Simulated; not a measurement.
# Ga5CuSe8: further runs on the relaxed cell, part 2 of 2

This session takes Ga5CuSe8 and sets out to get the carriers' masses and compute the optical spectrum.

DFT PBE, scalar-relativistic, plane waves, PAW.

**4. Optical spectrum**

input.yaml

```yaml
crystal:
  lattice:
    - [5.5345495615, 0.0, 0.0]
    - [0.0, 5.5345495615, 0.0]
    - [0.0, 0.0, 11.3115847861]
  atoms:
    - { symbol: Ga, position: [0.0, 0.5, 0.2547719558] }
    - { symbol: Ga, position: [0.5, 0.0, 0.7452280442] }
    - { symbol: Ga, position: [0.0, 0.5, 0.7452280442] }
    - { symbol: Ga, position: [0.5, 0.0, 0.2547719558] }
    - { symbol: Ga, position: [0.0, 0.0, 0.0] }
    - { symbol: Cu, position: [0.5, 0.5, 0.5] }
    - { symbol: Se, position: [0.2660931828, 0.2660931828, 0.1159096173] }
    - { symbol: Se, position: [0.7339068172, 0.7339068172, 0.1159096173] }
    - { symbol: Se, position: [0.2660931828, 0.7339068172, 0.8840903827] }
    - { symbol: Se, position: [0.7339068172, 0.2660931828, 0.8840903827] }
    - { symbol: Se, position: [0.2404485853, 0.2404485853, 0.6184766928] }
    - { symbol: Se, position: [0.7595514147, 0.7595514147, 0.6184766928] }
    - { symbol: Se, position: [0.2404485853, 0.7595514147, 0.3815233072] }
    - { symbol: Se, position: [0.7595514147, 0.2404485853, 0.3815233072] }
basis:
  ecutwfc: 420
kpoints:
  mp_grid: { grid: [8, 8, 4] }
hamiltonian:
  xc: pbe
scf:
  occupations: { method: gaussian, width: 0.02 }
  n_extra_bands: 56
output:
  forces: false
  stress: false
  eigenvalues: true
  optics: { e_range: [0, 14], sigma: 0.1, nscf_kmesh: { grid: [12, 12, 6] } }
checkpoint:
  read: start.run
  write: ck
  compress: false
  write_wavefunctions: false
  write_every: 100000
```

Command:

```console
> dft run input.yaml --threads 8 --pin off --max-ram 22528MiB --backend cpu --events-out ev --progress --plain --runs-dir out
```

Log:

```text
Warning: checkpoint.read: basis.xc_grid differs: saved 2, current 1 (points along each axis for each point of the dense box; where the key is left out runs that use forces, runs that use the stress, dielectric runs by a finite field, finite-displacement phonons, runs of phonons.displacement_patterns under a GGA or a meta-GGA, phonons by method: dfpt, dielectric runs by the response, runs on support functions, runs on PAW files under a meta-GGA or a hybrid on one, runs at kind: all_electron or under a hybrid on a GGA, runs under a text's formulas of a gradient, and runs on PAW files that evaluate rPW86 or Becke's exchange or LYP's correlation can take a finer level, which can go by the root key accuracy; a number is taken as typed: the saved number, typed, holds this deck to the state's level, where the deck is accepted there); the SCF iterates at this deck's level from the saved density; a trajectory continued from that state goes on on another energy surface; basis.xc_grid: 2, typed and accepted, keeps it on the saved one
Warning: RAYON_NUM_THREADS=8 ignored (pool sized by the plan → 8); use --threads N
scf.n_extra_bands = 56 over 106 filled bands (N_el = 212.0): the run solves 162 bands
Engine: dft, x86_64-unknown-linux-gnu
Pseudopotentials: kind: paw
Pseudopotential: Ga, paw, valence charge 13, recommended cutoff 420 eV (normal), Ga.paw
Pseudopotential: Cu, paw, valence charge 19, recommended cutoff 420 eV (normal), Cu.paw
Pseudopotential: Se, paw, valence charge 16, recommended cutoff 420 eV (normal), Se.paw
Functional definition: PBE
  parameter kappa = 0.804
  parameter beta = 0.06672455060314922
  exchange = pbe_x(kappa = kappa, mu = beta*pi^2/3)
  correlation = pbe_c(beta = beta)
Crystal: 14 atoms, lattice volume = 346.488 Å³
Basis set: ecut = 420 eV, 6745 PW (Γ)
Bands: 162, of which v1, the nominal top of the filled ones, is band 106 counted from 1 (105 counted from 0)
Symmetry: 8 space group operations
Space group: P-42m (ITA 111), of the structure as read, at distance tolerance 7.0e-5 Å
k-points: 45 of 256 (time reversal used)
Non-local potential: Ga, projectors of the file, l = 0: 2, l = 1: 2, l = 2: 3, l = 3: 1
Non-local potential: Cu, projectors of the file, l = 0: 3, l = 1: 2, l = 2: 3, l = 3: 1
Non-local potential: Se, projectors of the file, l = 0: 2, l = 1: 2, l = 2: 3, l = 3: 1
PAW form: soft (Blöchl's): semilocal exchange-correlation on the pseudo side does not see the compensation charge
PAW one-centre angular grid: Ga, 590 points (default); XC on 64 Gauss nodes
PAW one-centre angular grid: Cu, 590 points (default); XC on 64 Gauss nodes
PAW one-centre angular grid: Se, 590 points (default); XC on 64 Gauss nodes
Initial density: read from a saved state, or passed on in memory by an earlier SCF of this step, an earlier step, the calling program or the single point that the run made first
Initial wavefunctions: pseudopotential atomic-orbital guess
Functional: x = pbe(κ = 0.804, μ = 0.2195149727645171), c = pbe(β = 0.06672455060314922)
iter 1 solved again at ethr=8.32e-8 eV; its pass at ethr=3.10e-3 eV (dr2=1.76e-4 eV) is discarded
SCF iter   1: F=—  HF=-69300.682560 eV  |F-HF|=—  |Δ(HF+E_count)|=         —  Δρ=1.85e-6  dr2=1.44e-8  ethr=8.32e-8  ⟨swp⟩=6.5  Hψ=51091  notcnv=0  defer=2
eigensolver tolerance schedule: the retry pair's looser diagonalisation over-reported the residual by 12258.82 of it (diagonalisation noise at 0.49 of the residual, at the tolerance the schedule requests for it); recorded, not acted on — ethr = c·dr2/N_el stays at c = 1.0e-1
preconditioner: auto → Resta (q_TF=auto, 2.514 Å⁻¹)  ε∞=2.6  [insulator: Δε(μ)=0.351 eV  Ē_g=17.421 eV  σ=0.020 eV  W_gap=1.00  n_scr=84 (ndim 8)  ℏωp=22.2 eV  f_vac=0.101  D(μ)=0.00/eV (n_scr^D=0)  ε∞_Penn≈2.6]
SCF iter   2: F=—  HF=-69300.682409 eV  |F-HF|=—  |Δ(HF+E_count)|=   1.51e-4  Δρ=1.27e-6  dr2=6.55e-9  ethr=6.78e-12  ⟨swp⟩=3.1  Hψ=16877  notcnv=0  defer=1
SCF iter   3: F=—  HF=-69300.682409 eV  |F-HF|=—  |Δ(HF+E_count)|=   4.92e-9  Δρ=1.17e-6  dr2=4.61e-9  ethr=3.09e-12  ⟨swp⟩=2.0  Hψ=11908  notcnv=0  defer=1
SCF iter   4: F=—  HF=-69300.682409 eV  |F-HF|=—  |Δ(HF+E_count)|=   2.23e-9  Δρ=1.53e-6  dr2=6.63e-9  ethr=2.18e-12  ⟨swp⟩=2.0  Hψ=11908  notcnv=0  defer=1
SCF iter   5: F=—  HF=-69300.682409 eV  |F-HF|=—  |Δ(HF+E_count)|=  5.82e-11  Δρ=4.18e-7  dr2=6.26e-10  ethr=2.18e-12  ⟨swp⟩=2.0  Hψ=7783  notcnv=0  defer=1
SCF iter   6: F=—  HF=-69300.682409 eV  |F-HF|=—  |Δ(HF+E_count)|=  2.91e-10  Δρ=9.41e-8  dr2=4.57e-11  ethr=1.00e-12  ⟨swp⟩=1.5  Hψ=7250  notcnv=0  defer=1
SCF iter   7: F=—  HF=-69300.682409 eV  |F-HF|=—  |Δ(HF+E_count)|=  7.28e-11  Δρ=5.56e-8  dr2=1.01e-11  ethr=1.00e-12  ⟨swp⟩=1.0  Hψ=7091  notcnv=0  defer=1
SCF iter   8: F=-69300.682409 eV  HF=-69300.682409 eV  |F-HF|=2.91e-11  |Δ(HF+E_count)|=  1.46e-11  Δρ=1.47e-8  dr2=1.04e-12  ethr=1.00e-12  ⟨swp⟩=4.4  Hψ=18098  notcnv=0
SCF 1 converged in 8 iterations: F = -69300.682409 eV  dr2 = 1.04e-12
NSCF: frozen V_eff on 112 k-points
Optics k sum: 0 of 112 k-points
[...]
SCF converged after 8 iterations
Free energy (F): -69300.682409 eV
Harris-Foulkes:  -69300.682409 eV  (|F-HF|=2.91e-11)
Internal energy: -69300.682409 eV  (E = F + TS)
E sigma→0 (E₀):  -69300.682409 eV
Fermi energy:    7.435622 eV
--- Per-component energies (eV) ---
  E_band       = -4062.299357
  E_kinetic    = 1819.033362
  E_local      = -36909.679125  (includes V_loc(G=0)·N_el)
  E_nonlocal   = -2237.487358
  E_hartree    = 17615.620390
  E_xc         = -1262.364468
  E_vxc        = -1182.561487  (∫ρ·V_xc dr)
  E_paw        = -26912.265681  (= ΣΔE_a)
  E_vpaw       = -782.840652  (= ΣTr[D̂ρ^β])
  E_aug_tail   = -0.004883  (compensation charges beyond the density's cutoff)
  E_ewald      = -21413.534646
  E_smearing   = -0.000000  (= −TS)
  E_closure    = 0.000000  (closes the sum)
  Σ components = -69300.682409   (vs F -69300.682409, Δ=0.00e0)
--- Band table (eV; the first three rows and the last of 45) ---
  k-point 0: bands = ["-104.0161", "-61.4396", "-61.4396", "-61.3570", "-40.6884", "-40.6883", "-40.6880", "-40.6880", "-40.6869", "-40.6867", "-40.6867", "-40.6866", "-40.6219", "-40.6219", "-40.6215", "-40.6215", "-40.6062", "-40.6061", "-40.6061", "-40.6059", "-40.5889", "-40.5885", "-40.5884", "-40.5884", "-40.2117", "-40.2116", "-40.2116", "-40.2114", "-40.2114", "-40.2113", "-40.2112", "-40.2112", "-40.1112", "-40.1112", "-40.1111", "-40.1109", "-40.0778", "-40.0775", "-40.0775", "-40.0774", "-40.0552", "-40.0551", "-40.0547", "-40.0547", "-8.3239", "-8.3015", "-8.3015", "-8.1834", "-8.1605", "-8.0815", "-8.0693", "-8.0693", "-8.0532", "-8.0342", "-8.0342", "-7.9514", "-7.9514", "-7.9424", "-7.9424", "-7.9144", "-7.9139", "-7.9128", "-7.9092", "-7.8897", "-7.8896", "-7.8811", "-7.8809", "-7.8662", "-7.8661", "-6.9928", "-6.3738", "-5.9110", "-5.4493", "-5.4493", "-5.2846", "-5.0105", "-5.0105", "-0.0050", "0.1151", "0.2256", "1.7942", "2.0182", "2.6798", "3.3792", "3.3792", "3.5170", "3.6463", "3.7432", "4.1184", "4.1184", "4.2160", "4.3214", "4.3214", "4.6548", "4.6548", "4.7975", "5.3985", "5.3985", "5.6381", "5.6921", "5.6921", "5.7047", "5.9189", "6.8775", "7.1647", "7.1647", "7.6106", "8.4619", "8.6694", "9.0371", "9.2178", "9.2178", "9.4461", "9.5552", "10.3681", "11.0082", "11.1418", "11.4787", "11.4787", "11.8386", "11.8386", "12.9359", "12.9886", "13.3913", "13.3913", "13.5457", "13.7595", "13.7595", "14.1372", "14.5028", "14.5656", "15.5626", "15.5626", "15.5993", "16.1451", "16.4103", "16.9990", "17.6725", "17.6741", "18.3469", "18.3469", "18.5772", "18.5776", "18.5841", "18.5841", "18.8494", "18.8684", "19.2082", "19.5169", "19.7884", "19.9837", "19.9837", "20.3680", "20.4126", "20.5757", "20.5757", "20.8032", "20.8032", "20.9179", "20.9885", "21.2376", "21.2376"]
  k-point 1: bands = ["-104.0162", "-61.4396", "-61.4396", "-61.3570", "-40.6884", "-40.6883", "-40.6880", "-40.6880", "-40.6869", "-40.6867", "-40.6867", "-40.6866", "-40.6219", "-40.6219", "-40.6215", "-40.6215", "-40.6062", "-40.6061", "-40.6061", "-40.6059", "-40.5889", "-40.5885", "-40.5884", "-40.5884", "-40.2117", "-40.2116", "-40.2116", "-40.2114", "-40.2114", "-40.2113", "-40.2112", "-40.2112", "-40.1112", "-40.1112", "-40.1111", "-40.1109", "-40.0778", "-40.0775", "-40.0775", "-40.0774", "-40.0552", "-40.0551", "-40.0547", "-40.0547", "-8.3239", "-8.3015", "-8.3015", "-8.1834", "-8.1605", "-8.0789", "-8.0692", "-8.0692", "-8.0565", "-8.0343", "-8.0343", "-7.9514", "-7.9514", "-7.9424", "-7.9424", "-7.9144", "-7.9139", "-7.9124", "-7.9094", "-7.8898", "-7.8896", "-7.8811", "-7.8809", "-7.8662", "-7.8662", "-6.9704", "-6.4625", "-5.7768", "-5.4492", "-5.4492", "-5.3557", "-5.0107", "-5.0107", "0.0243", "0.1532", "0.1864", "1.6568", "2.0973", "2.7914", "3.3775", "3.3896", "3.3896", "3.4600", "3.9969", "4.1031", "4.1031", "4.3439", "4.3519", "4.3519", "4.6249", "4.6249", "4.7747", "5.3034", "5.3034", "5.4043", "5.7347", "5.8105", "5.8105", "6.0205", "6.5914", "7.1232", "7.1232", "7.9984", "8.6610", "8.6964", "8.9733", "9.3500", "9.4112", "9.4112", "9.6277", "10.0007", "10.9236", "10.9454", "10.9454", "11.2851", "12.1034", "12.1034", "12.6636", "12.9311", "13.1306", "13.1306", "13.6519", "14.0218", "14.2677", "14.2677", "14.5994", "15.4449", "15.7737", "15.7737", "15.9476", "15.9886", "16.2765", "17.0891", "17.1328", "17.6605", "17.8087", "17.8087", "17.8619", "18.3436", "18.3436", "18.5958", "18.7039", "18.8514", "19.0620", "19.8095", "19.8889", "20.0270", "20.0270", "20.1684", "20.3672", "20.5165", "20.5165", "20.5573", "20.5573", "20.9559", "21.1408", "21.1553", "21.1553"]
  k-point 2: bands = ["-104.0161", "-61.4396", "-61.4396", "-61.3570", "-40.6884", "-40.6883", "-40.6880", "-40.6880", "-40.6869", "-40.6867", "-40.6867", "-40.6866", "-40.6219", "-40.6219", "-40.6215", "-40.6215", "-40.6062", "-40.6061", "-40.6061", "-40.6059", "-40.5889", "-40.5885", "-40.5884", "-40.5884", "-40.2116", "-40.2116", "-40.2116", "-40.2114", "-40.2114", "-40.2113", "-40.2112", "-40.2112", "-40.1111", "-40.1111", "-40.1111", "-40.1109", "-40.0778", "-40.0775", "-40.0775", "-40.0774", "-40.0552", "-40.0551", "-40.0547", "-40.0547", "-8.3239", "-8.3015", "-8.3015", "-8.1834", "-8.1604", "-8.0752", "-8.0691", "-8.0691", "-8.0609", "-8.0344", "-8.0344", "-7.9514", "-7.9514", "-7.9424", "-7.9424", "-7.9143", "-7.9139", "-7.9120", "-7.9097", "-7.8898", "-7.8896", "-7.8810", "-7.8810", "-7.8662", "-7.8661", "-6.9433", "-6.5376", "-5.5635", "-5.5240", "-5.4491", "-5.4491", "-5.0108", "-5.0108", "0.0989", "0.1023", "0.1943", "1.5514", "2.1431", "3.0531", "3.0897", "3.3737", "3.4003", "3.4003", "4.0882", "4.0882", "4.1890", "4.3902", "4.3902", "4.4277", "4.5861", "4.5861", "4.9255", "5.0314", "5.2391", "5.2391", "5.7624", "5.9016", "5.9016", "6.1284", "6.3617", "7.0787", "7.0787", "8.4308", "8.6452", "8.7987", "9.0404", "9.4578", "9.4829", "9.5394", "9.7435", "9.7435", "10.4109", "10.4109", "10.8555", "11.4839", "12.3391", "12.4097", "12.4097", "12.7698", "12.7698", "13.0201", "13.1908", "14.8180", "14.8180", "14.9845", "15.0156", "15.4049", "15.4640", "15.9766", "15.9766", "16.3083", "16.6471", "16.8889", "17.1196", "17.1362", "17.2253", "17.2253", "17.6500", "18.1042", "18.1042", "18.3486", "18.6243", "18.7410", "18.8097", "19.6455", "20.1352", "20.1352", "20.1572", "20.1684", "20.4473", "20.4473", "20.5037", "20.5037", "20.7100", "20.8632", "20.8632", "20.9176", "21.1525"]
  k-point 44: bands = ["-104.0161", "-61.4396", "-61.4396", "-61.3570", "-40.6882", "-40.6882", "-40.6881", "-40.6880", "-40.6868", "-40.6868", "-40.6868", "-40.6866", "-40.6219", "-40.6219", "-40.6215", "-40.6215", "-40.6062", "-40.6061", "-40.6061", "-40.6058", "-40.5887", "-40.5886", "-40.5886", "-40.5885", "-40.2116", "-40.2116", "-40.2115", "-40.2115", "-40.2114", "-40.2113", "-40.2112", "-40.2112", "-40.1111", "-40.1111", "-40.1111", "-40.1111", "-40.0776", "-40.0776", "-40.0775", "-40.0775", "-40.0551", "-40.0550", "-40.0548", "-40.0548", "-8.3464", "-8.2926", "-8.2926", "-8.1818", "-8.1577", "-8.0952", "-8.0807", "-8.0806", "-8.0464", "-8.0093", "-8.0093", "-7.9784", "-7.9784", "-7.9501", "-7.9496", "-7.9403", "-7.9400", "-7.9028", "-7.9028", "-7.8950", "-7.8950", "-7.8771", "-7.8771", "-7.8755", "-7.8755", "-6.0021", "-6.0021", "-6.0016", "-5.6717", "-5.6540", "-5.6540", "-5.2747", "-5.2356", "0.2676", "0.3345", "0.3345", "0.5794", "0.5794", "2.4619", "2.5387", "2.9894", "3.7910", "3.7910", "4.2870", "4.3814", "4.3814", "4.5905", "4.7152", "4.8162", "4.9567", "5.0262", "5.1021", "5.1225", "5.3050", "5.3050", "5.7060", "5.7060", "6.1150", "6.1365", "6.4866", "7.2599", "7.2599", "8.6525", "8.6525", "8.7037", "8.7730", "8.7730", "11.1450", "11.1540", "11.6425", "11.6425", "11.8643", "11.8643", "11.9570", "11.9799", "11.9888", "12.1270", "12.3991", "12.4284", "12.6318", "13.0987", "13.0987", "13.3531", "13.4210", "14.7175", "14.7175", "15.4888", "15.4888", "15.5303", "15.6572", "15.6572", "15.8573", "16.1223", "16.4766", "16.6919", "17.1965", "17.1965", "17.5481", "17.7016", "17.7016", "17.7278", "17.8308", "17.9055", "18.1014", "18.2413", "18.2413", "18.5514", "18.6043", "18.6043", "18.8339", "19.3083", "19.3083", "19.5256", "19.5256", "19.7825", "19.8575", "19.8725", "19.9656"]
```

It took 7.3 min on 8 threads of Intel Xeon 6975P-C (Granite Rapids), shared host; peak memory 8.8 GiB.

This is the independent-particle response: no local fields and no excitons. The solved bands cover transitions up to 12.0 eV in what follows. Bands above them add 0.12 to ε₁ at zero energy, put in as a constant. From optics.tsv, light polarised along x:

| E (eV) | ε₁ | ε₂ |
| --- | --- | --- |
| 0.4 | 10.77 | 0.19 |
| 0.8 | 10.43 | 1.43 |
| 1.2 | 10.35 | 1.94 |
| 1.6 | 9.80 | 2.67 |
| 2.0 | 10.16 | 2.97 |
| 2.4 | 11.49 | 3.71 |
| 2.8 | 11.39 | 6.41 |
| 3.2 | 9.16 | 7.39 |
| 3.6 | 9.09 | 7.56 |
| 4.0 | 7.88 | 9.86 |
| 4.4 | 6.46 | 12.29 |
| 4.8 | 2.71 | 9.25 |
| 5.2 | 2.35 | 10.10 |
| 5.6 | 0.74 | 9.22 |
| 6.0 | 0.57 | 8.55 |
| 6.4 | -0.81 | 8.44 |
| 6.8 | -1.54 | 7.16 |
| 7.2 | -1.73 | 5.90 |
| 7.6 | -2.04 | 5.28 |
| 8.0 | -2.56 | 4.59 |
| 8.4 | -2.30 | 4.02 |
| 8.8 | -2.27 | 3.23 |
| 9.2 | -2.00 | 2.68 |
| 9.6 | -1.75 | 2.24 |
| 10.0 | -1.42 | 2.08 |
| 10.4 | -1.37 | 1.96 |
| 10.8 | -1.33 | 1.90 |
| 11.2 | -1.39 | 1.55 |
| 11.6 | -1.31 | 1.30 |
| 12.0 | -1.10 | 1.05 |

**5. Summary of results**

This closing draws on all 2 parts.

```
                                     quantity                                          value
                            gap over the zone                              0.35 eV, indirect
valence top, conduction bottom (fractional k)   (0.500, 0.500, 0.500), (0.000, 0.000, 0.000)
                                  hole masses  0.43 to 15.46 m0 along the directions sampled
                              electron masses   0.10 to 0.12 m0 along the directions sampled
                       highest peak of ε₂ (x)                                 12.3 at 4.4 eV
                   reflectivity at 2.2 eV (x)                                           0.29
                        ε₁ at zero energy (x)                                          10.08
                        α passes 10⁴ cm⁻¹ (x)                                      at 0.6 eV
```

In words: Electron masses come out at 0.10 to 0.12 and hole masses at 0.43 to 15.46 m0. These cover the sampled directions only. The absorption edge (0.6 eV along x) is to be set beside the least direct gap on the SCF mesh, 0.45 eV. The energies are Kohn-Sham differences, with no quasiparticle shift and no excitons. With a semilocal gap the spectrum usually lies too low in energy, while excitons would move weight downwards.
